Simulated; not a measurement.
# WC: response to strain

Aim: deform WC (equal xx and yy strain of -1 %) and compute stress, forces and field gradients with LAPW, PAW and all-electron datasets made for the crystal.

Method: DFT PBEsol, scalar-relativistic.

### 1 The starting structure

The structure is hexagonal, space group P-6m2 (No. 187). Conventional cell: a = 2.901 Å, b = 2.901 Å, c = 2.829 Å, α = 90.00°, β = 90.00°, γ = 120.00°. W (site symmetry -6m2) is surrounded by 6 C at 2.19 Å. C (site symmetry -6m2) has 6 W at 2.19 Å as nearest neighbours.

Coordinates:

```
W C
1.0
     2.90050    0.00000    0.00000
    -1.45025    2.51191    0.00000
     0.00000    0.00000    2.82900
W C
1 1
Direct
  0.00000 0.00000 0.00000
  0.66667 0.33333 0.50000
```

Atoms are numbered in the order of the input: W1, C2.

### 2 The deformed structure

Space group P-6m2 before, P-6m2 after.

### 3 LAPW, all electrons

Contents of input.yaml:

```yaml
crystal:
  lattice:
    - [2.8714964216, 0.0, 0.0]
    - [-1.4357482108, 2.486788848, 0.0]
    - [0.0, 0.0, 2.829]
  atoms:
    - { symbol: W, position: [0.0, 0.0, 0.0] }
    - { symbol: C, position: [0.6666666667, 0.3333333333, 0.5] }
kpoints:
  mp_grid: { grid: [13, 13, 12] }
  band_path:
    path:
      - [0.0, 0.0, 0.0]
      - [0.5, 0.0, 0.0]
      - [0.3333333333, 0.3333333333, 0.0]
      - [0.0, 0.0, 0.0]
      - [0.0, 0.0, 0.5]
      - [0.5, 0.0, 0.5]
      - [0.3333333333, 0.3333333333, 0.5]
      - [0.0, 0.0, 0.5]
      - [0.5, 0.0, 0.5]
    npoints: 5
scf:
  occupations: { method: fermi_dirac, width: 0.05 }
hamiltonian:
  xc: pbesol
  pseudopotentials: { kind: all_electron, lapw: { basis_error: 0.001 } }
output:
  forces: true
  stress: true
  eigenvalues: true
```

Launch:

```sh
$ dft run input.yaml --threads 1 --pin off --max-ram 3072MiB --backend cpu --events-out ev --progress --plain --runs-dir out
```

The program printed:

```text
LAPW: plane waves up to 9.457 Å⁻¹, error target 1.0e-3 eV per atom; small_component_spin mean_spin; C in spheres of 0.896 Å, 6 of its electrons in bands, Dirac shells []; W in spheres of 1.283 Å, 44 of its electrons in bands, Dirac shells []
Engine: dft
Pseudopotentials: kind: all_electron
Pseudopotential: W, LAPW, valence charge 44, Koelling and Harmon's equation, gaussian nucleus
Pseudopotential: C, LAPW, valence charge 6, Koelling and Harmon's equation, gaussian nucleus
Functional definition: PBEsol
  exchange = pbesol_x
  correlation = pbesol_c
Crystal: 2 atoms, lattice volume = 20.201 Å³
Basis set: ecut = 340.7690362861486 eV, 315 PW (Γ), exchange–correlation at level 2
Bands: 30, of which v1, the nominal top of the filled ones, is band 25 counted from 1 (24 counted from 0)
Symmetry: 12 space group operations
Space group: P-6m2 (ITA 187), of the structure as read, at distance tolerance 2.7e-5 Å
k-points: 147 of 2028 (time reversal used)
Non-local potential: W, projectors of the file, none
Non-local potential: C, projectors of the file, none
Initial density: superposition of atomic densities (chi_scale 0.1, normalization cell, long waves kept (reshape's long-wave potential 0.00 eV rms))
Initial wavefunctions: plane waves of lowest kinetic energy (no species holds an atomic orbital)
Functional: x = pbesol(κ = 0.804, μ = 0.12345679012345678), c = pbesol(β = 0.046)
iter 1 solved again at ethr=7.56e-3 eV; its pass at ethr=1.00e-1 eV (dr2=3.78e0 eV) is discarded
SCF iter   1: F=—  HF=-440108.552467 eV  |F-HF|=—  |Δ(HF+E_count)|=         —  Δρ=1.25e-1  dr2=3.78e0  ethr=7.56e-3  ⟨swp⟩=2.0  Hψ=27322  notcnv=0
preconditioner: auto → none  [metal: Δε(μ)=0.130 eV  Ē_g=27.694 eV  σ=0.050 eV  W_gap=0.46  n_scr=8 (ndim 8)  ℏωp=45.3 eV  f_vac=0.000  D(μ)=0.16/eV (n_scr^D=0)  sad-step TF]
iter 2 solved again at ethr=2.75e-4 eV; its pass at ethr=7.56e-3 eV (dr2=1.38e-1 eV) is discarded
SCF iter   2: F=—  HF=-440107.114360 eV  |F-HF|=—  |Δ(HF+E_count)|=    1.44e0  Δρ=2.68e-2  dr2=1.38e-1  ethr=2.75e-4  ⟨swp⟩=2.0  Hψ=22864  notcnv=0
SCF iter   3: F=—  HF=-440107.070671 eV  |F-HF|=—  |Δ(HF+E_count)|=         —  Δρ=1.18e-2  dr2=1.29e-2  ethr=2.75e-4  ⟨swp⟩=2.4  Hψ=13585  notcnv=0
the basis was enlarged: its passes take 580.7 KiB over the memory plan, 1 of 1 planned eigensolver slots
SCF iter   4: F=—  HF=-440107.069875 eV  |F-HF|=—  |Δ(HF+E_count)|=   7.96e-4  Δρ=3.98e-3  dr2=1.43e-3  ethr=2.58e-5  ⟨swp⟩=2.9  Hψ=13313  notcnv=0
SCF iter   5: F=—  HF=-440107.065881 eV  |F-HF|=—  |Δ(HF+E_count)|=   3.99e-3  Δρ=1.38e-3  dr2=2.38e-4  ethr=2.86e-6  ⟨swp⟩=2.9  Hψ=13228  notcnv=0
SCF iter   6: F=—  HF=-440107.065830 eV  |F-HF|=—  |Δ(HF+E_count)|=   5.11e-5  Δρ=1.10e-4  dr2=1.73e-6  ethr=4.77e-7  ⟨swp⟩=2.1  Hψ=12821  notcnv=0
SCF iter   7: F=—  HF=-440107.065829 eV  |F-HF|=—  |Δ(HF+E_count)|=   5.54e-7  Δρ=3.00e-5  dr2=1.22e-7  ethr=3.45e-9  ⟨swp⟩=2.7  Hψ=12983  notcnv=0
SCF iter   8: F=-440107.065829 eV  HF=-440107.065829 eV  |F-HF|=6.98e-10  |Δ(HF+E_count)|=   5.01e-9  Δρ=3.50e-6  dr2=1.09e-9  ethr=2.45e-10  ⟨swp⟩=2.9  Hψ=13240  notcnv=0
SCF 1 converged in 8 iterations: F = -440107.065829 eV  dr2 = 1.09e-9
NSCF: frozen V_eff on 41 k-points
SCF converged after 8 iterations
Free energy (F): -440107.065829 eV
Harris-Foulkes:  -440107.065829 eV  (|F-HF|=6.98e-10)
Internal energy: -440107.063016 eV  (E = F + TS)
E sigma→0 (E₀):  -440107.064422 eV
Entropy (-TS):   -0.002814 eV (-1.407 meV/atom)
Fermi energy:    26.315721 eV
--- Per-component energies (eV) ---
  E_band       = -4863.741906
  E_kinetic    = 492728.394159
  E_xc         = -8848.098508
  E_electrostatic = -923987.358666  (all electrons and nuclei)
  E_smearing   = -0.002814  (= −TS)
  E_closure    = 0.000000  (closes the sum)
  E_atoms      = -440084.679543  (free atoms, spherical and without spin; not in F)
  Σ components = -440107.065829   (vs F -440107.065829, Δ=0.00e0)
  Basis errors (estimates in eV, not in F): energy 3.7e-4 per atom: plane waves 3.3e-4 (1.8e-4 summed), levels above the bands 5.4e-104, relativity 3.8e-8, radial functions 4.4e-5, core shells 2.0e-7; eigenvalues (radial functions only) 3.1e-6; not estimated: angular momenta, meshes, grids; target (lapw.basis_error) 1.0e-3; muffin-tin radii C 0.896 Å, W 1.283 Å
--- Forces (eV/Å), atoms counted from 1 ---
  atom   1  W     -0.00000000     0.00000000     0.00000000
  atom   2  C      0.00000000     0.00000000     0.00000000
  max |Σ_I F_I| component: 8.33e-17 eV/Å
--- Stress (GPa, compression-positive) ---
        9.611386      -0.000000       0.000000
       -0.000000       9.611386       0.000000
        0.000000       0.000000       2.720694
  P = ⅓ Tr σ = 7.3145 GPa (73.145 kbar)
--- Band table (eV; the first three rows and the last of 147) ---
  k-point 0: bands = ["-391.0243", "-391.0243", "-391.0195", "-237.5557", "-206.3160", "-206.3160", "-206.3119", "-206.3119", "-206.3005", "-47.5313", "-11.5736", "-11.4236", "-11.4236", "-1.7049", "-1.6936", "-1.6936", "-1.6829", "-1.6829", "-1.6716", "-1.6556", "11.6761", "21.8009", "22.9184", "22.9184", "26.3259", "29.6327", "29.6327", "32.0486", "32.0486", "32.9632"]
  k-point 1: bands = ["-391.0243", "-391.0243", "-391.0195", "-237.5557", "-206.3160", "-206.3160", "-206.3119", "-206.3119", "-206.3005", "-47.5284", "-11.6287", "-11.4189", "-11.4189", "-1.7048", "-1.6941", "-1.6941", "-1.6817", "-1.6817", "-1.6738", "-1.6556", "11.8514", "21.7150", "22.9968", "22.9968", "26.3139", "29.0443", "29.0443", "32.3918", "32.3918", "33.0864"]
  k-point 2: bands = ["-391.0243", "-391.0243", "-391.0195", "-237.5557", "-206.3160", "-206.3160", "-206.3119", "-206.3119", "-206.3005", "-47.5205", "-11.7771", "-11.4060", "-11.4060", "-1.7046", "-1.6955", "-1.6955", "-1.6797", "-1.6784", "-1.6784", "-1.6556", "12.3552", "21.3315", "23.2218", "23.2218", "26.5058", "27.9740", "27.9740", "32.6657", "32.6657", "33.4228"]
  k-point 146: bands = ["-391.0243", "-391.0243", "-391.0195", "-237.5557", "-206.3160", "-206.3160", "-206.3119", "-206.3119", "-206.3005", "-47.4123", "-12.1345", "-12.0321", "-11.8889", "-1.6973", "-1.6945", "-1.6911", "-1.6859", "-1.6775", "-1.6755", "-1.6702", "15.2409", "18.9496", "20.7782", "24.6529", "25.5509", "30.9590", "33.0131", "33.9205", "35.7015", "36.6579"]
```

It took 54 s on 1 thread of Arm Neoverse V2, shared host; peak memory 0.47 GiB.

Read from it: pressure 7.31 GPa; no gap.

### 4 PAW with frozen cores

Contents of input.yaml:

```yaml
crystal:
  lattice:
    - [2.8714964216, 0.0, 0.0]
    - [-1.4357482108, 2.486788848, 0.0]
    - [0.0, 0.0, 2.829]
  atoms:
    - { symbol: W, position: [0.0, 0.0, 0.0] }
    - { symbol: C, position: [0.6666666667, 0.3333333333, 0.5] }
kpoints:
  mp_grid: { grid: [13, 13, 12] }
scf:
  occupations: { method: fermi_dirac, width: 0.05 }
hamiltonian:
  xc: pbesol
  pseudopotentials: { kind: paw }
output:
  forces: true
  stress: true
  eigenvalues: true
  efg: { contact_densities: true }
```

Launch:

```sh
$ dft run input.yaml --threads 1 --pin off --max-ram 3072MiB --backend cpu --events-out ev --progress --plain --runs-dir out
```

The program printed:

```text
W: output.efg is read without spin–orbit coupling, which moves field gradients at and beside such atoms by some per cent and up to a factor of two; PAW files take it under magnetization.noncollinear and magnetization.spin_orbit
[... 1 set-up line as earlier in the session ...]
Pseudopotentials: kind: paw
Pseudopotential: W, paw, valence charge 14, recommended cutoff 420 eV (normal)
Pseudopotential: C, paw, valence charge 4, recommended cutoff 420 eV (normal)
[... 3 set-up lines as earlier in the session ...]
Crystal: 2 atoms, lattice volume = 20.201 Å³
Basis set: ecut = 420 eV, 405 PW (Γ), exchange–correlation on 40×40×40 points (8 copies of the dense FFT grid, shifted against one another)
Bands: 13, of which v1, the nominal top of the filled ones, is band 9 counted from 1 (8 counted from 0)
[... 2 set-up lines as earlier in the session ...]
k-points: 147 of 2028 (time reversal used)
Non-local potential: W, projectors of the file, l = 0: 3, l = 1: 2, l = 2: 2, l = 3: 1
Non-local potential: C, projectors of the file, l = 0: 2, l = 1: 2, l = 2: 1
PAW form: soft (Blöchl's): semilocal exchange-correlation on the pseudo side does not see the compensation charge
PAW frozen core: W, regenerated for the run's functional, and the local potential with it (the file was generated under x = pbe(κ = 0.804, μ = 0.2195149727645171), c = pbe(β = 0.06672455060314922))
PAW frozen core: C, regenerated for the run's functional, and the local potential with it (the file was generated under x = pbe(κ = 0.804, μ = 0.2195149727645171), c = pbe(β = 0.06672455060314922))
PAW one-centre angular grid: W, 590 points (default); XC on 64 Gauss nodes
PAW one-centre angular grid: C, 110 points (default); XC on 64 Gauss nodes
Initial density: superposition of atomic densities (neutral atoms: chi_scale 0, normalization atom), corrected by the library's trained network
Initial wavefunctions: pseudopotential atomic-orbital guess
[... 1 set-up line as earlier in the session ...]
SCF iter   1: F=—  HF=-10503.724742 eV  |F-HF|=—  |Δ(HF+E_count)|=         —  Δρ=1.27e-2  dr2=2.86e-2  ethr=1.77e-3  ⟨swp⟩=5.8  Hψ=9587  notcnv=0
preconditioner: auto → none  [metal: Δε(μ)=0.076 eV  Ē_g=10.326 eV  σ=0.050 eV  W_gap=0.34  n_scr=8 (ndim 8)  ℏωp=26.1 eV  f_vac=0.000  D(μ)=0.36/eV (n_scr^D=0)  sad-step TF]
SCF iter   2: F=—  HF=-10503.722849 eV  |F-HF|=—  |Δ(HF+E_count)|=   1.89e-3  Δρ=8.21e-3  dr2=1.37e-2  ethr=1.59e-4  ⟨swp⟩=1.0  Hψ=3088  notcnv=0
SCF iter   3: F=—  HF=-10503.720323 eV  |F-HF|=—  |Δ(HF+E_count)|=   2.53e-3  Δρ=9.30e-4  dr2=9.58e-5  ethr=7.61e-5  ⟨swp⟩=2.1  Hψ=3153  notcnv=0
SCF iter   4: F=—  HF=-10503.720281 eV  |F-HF|=—  |Δ(HF+E_count)|=   4.21e-5  Δρ=2.55e-4  dr2=4.90e-6  ethr=5.32e-7  ⟨swp⟩=2.2  Hψ=3031  notcnv=0
SCF iter   5: F=—  HF=-10503.720282 eV  |F-HF|=—  |Δ(HF+E_count)|=   1.03e-6  Δρ=5.26e-5  dr2=2.83e-7  ethr=2.72e-8  ⟨swp⟩=1.3  Hψ=2105  notcnv=0
SCF iter   6: F=-10503.720282 eV  HF=-10503.720282 eV  |F-HF|=8.81e-9  |Δ(HF+E_count)|=   9.35e-9  Δρ=9.29e-6  dr2=1.41e-8  ethr=5.56e-10  ⟨swp⟩=5.1  Hψ=6832  notcnv=0
SCF 1 converged in 6 iterations: F = -10503.720282 eV  dr2 = 1.41e-8
SCF converged after 6 iterations
Free energy (F): -10503.720282 eV
Harris-Foulkes:  -10503.720282 eV  (|F-HF|=8.81e-9)
Internal energy: -10503.717473 eV  (E = F + TS)
E sigma→0 (E₀):  -10503.718877 eV
Entropy (-TS):   -0.002809 eV (-1.405 meV/atom)
Fermi energy:    21.096192 eV
--- Per-component energies (eV) ---
  E_band       = -49.700908
  E_kinetic    = 543.924959
  E_local      = -647.046884  (includes V_loc(G=0)·N_el)
  E_nonlocal   = 28.303908
  E_hartree    = 229.782272
  E_xc         = -315.198970
  E_vxc        = -300.913110  (∫ρ·V_xc dr)
  E_paw        = -8531.023938  (= ΣΔE_a)
  E_vpaw       = -133.531112  (= ΣTr[D̂ρ^β])
  E_aug_tail   = -0.000064  (compensation charges beyond the density's cutoff)
  E_ewald      = -1812.701648
  E_core_change = 0.242893  (= ΣΔE_core)
  E_smearing   = -0.002809  (= −TS)
  E_closure    = -0.000000  (closes the sum)
  Σ components = -10503.720282   (vs F -10503.720282, Δ=0.00e0)
--- Forces (eV/Å), atoms counted from 1 ---
  atom   1  W     -0.00000000     0.00000000     0.00000000
  atom   2  C      0.00000000     0.00000000     0.00000000
  max |Σ_I F_I| component: 3.33e-16 eV/Å
--- Stress (GPa, compression-positive) ---
        9.586074      -0.000000       0.000000
        0.000000       9.586074       0.000000
        0.000000       0.000000       2.713844
  P = ⅓ Tr σ = 7.2953 GPa (72.953 kbar)
--- PAW observables at the nuclei: V_zz in 10²¹ V/m², potentials from the cell's mean, atoms counted from 1 ---
  atom   1  W  V_zz =   -13.014245   η = 0.0000   by run symmetry: allowed
            electrostatic potential = -14819.240145 V   contact ρ = 8810905.996257 e/Å³
  atom   2  C  V_zz =    +0.119957   η = 0.0000   by run symmetry: allowed
            electrostatic potential = -432.442695 V   contact ρ = 861.022980 e/Å³
--- Band table (eV; the first three rows and the last of 147) ---
  k-point 0: bands = ["-52.7449", "-16.7836", "-16.6317", "-16.6317", "6.4550", "16.5795", "17.6964", "17.6964", "21.1050", "24.4105", "24.4105", "26.8300", "26.8300"]
  k-point 1: bands = ["-52.7420", "-16.8390", "-16.6271", "-16.6271", "6.6302", "16.4937", "17.7748", "17.7748", "21.0927", "23.8233", "23.8233", "27.1721", "27.1721"]
  k-point 2: bands = ["-52.7341", "-16.9879", "-16.6143", "-16.6143", "7.1340", "16.1103", "17.9997", "17.9997", "21.2844", "22.7542", "22.7542", "27.4457", "27.4457"]
  k-point 146: bands = ["-52.6254", "-17.3451", "-17.2409", "-17.0976", "10.0142", "13.7271", "15.5567", "19.4336", "20.3289", "25.7384", "27.7895", "28.7009", "30.4924"]
```

Run time: 4.4 s. Hardware: 1 thread of Arm Neoverse V2, shared host; peak memory 0.38 GiB.

In short: pressure 7.30 GPa; no gap; Vzz W1 -13.01 (η = 0.00), C2 0.12 (η = 0.00) (10²¹ V/m²).

(Continued in part 2 of 2.)
